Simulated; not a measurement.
Crystal: InAg.

```xyz
2
Lattice="3.4648 0.0000 0.0000 0.0000 3.4648 0.0000 0.0000 0.0000 3.4648" Properties=species:S:1:pos:R:3 pbc="T T T"
In    1.7324    1.7324    1.7324
Ag    0.0000    0.0000    0.0000
```

The cell comes from a database or a generator and needn't be the stable form of this composition.

| Quantity | Value |
| --- | --- |
| Program | unnamed code |
| Task | relaxation of cell and atoms |
| Functional | LDA |
| Potentials or basis | built-in PAW |
| Cutoff | 420 eV (not typed: the program's choice for these potentials) |
| k mesh | 8 × 8 × 8 |
| Occupations | fermi-dirac, width 0.05 eV |
| Spin | no spin polarisation |

At the start: volume 20.80 Å³/atom.

Q: How do energy, volume and symmetry change on relaxing?

A: It ends after 5 steps and the volume is 19.22 Å³/atom (-7.6 %); space group Pm-3m (No. 221, to 0.05 Å).

Step by step:
| step | energy change (eV) | largest force (eV/Å) | volume (Å³) |
| --- | --- | --- | --- |
| 1 | 0.0000 | 0.0000 | 41.59 |
| 2 | -0.0410 | 0.0000 | 36.90 |
| 3 | -0.0579 | 0.0000 | 38.74 |
| 4 | -0.0587 | 0.0000 | 38.43 |
| 5 | -0.0581 | 0.0000 | 38.43 |

Final structure:
```cif
data_structure
_symmetry_space_group_name_H-M 'P 1'
_symmetry_Int_Tables_number 1
_cell_length_a 3.3748
_cell_length_b 3.3748
_cell_length_c 3.3748
_cell_angle_alpha 90.000
_cell_angle_beta 90.000
_cell_angle_gamma 90.000
_cell_volume 38.43
loop_
_atom_site_label
_atom_site_type_symbol
_atom_site_fract_x
_atom_site_fract_y
_atom_site_fract_z
_atom_site_occupancy
In1 In 0.50000 0.50000 0.50000 1
Ag1 Ag 0.00000 0.00000 0.00000 1
```

Caveat: the plane-wave basis is chosen anew once the cell has moved, so the energies of steps on either side of that aren't comparable; the PAW data sets come from PBE, with cores solved anew for the run's functional, which leaves a small shift of forces and pressure.

The LDA cell relaxation behind this (2 atoms in its input) took 10 s on 2 threads of Intel Xeon at 2.5 GHz (Skylake/Cascade Lake), with a peak memory of 0.37 GiB. The command was `dft run input.yaml --threads 2 --pin off --max-ram 5632MiB --backend cpu --events-out ev --progress --plain --runs-dir out`. The host was shared, and the program was a development build.
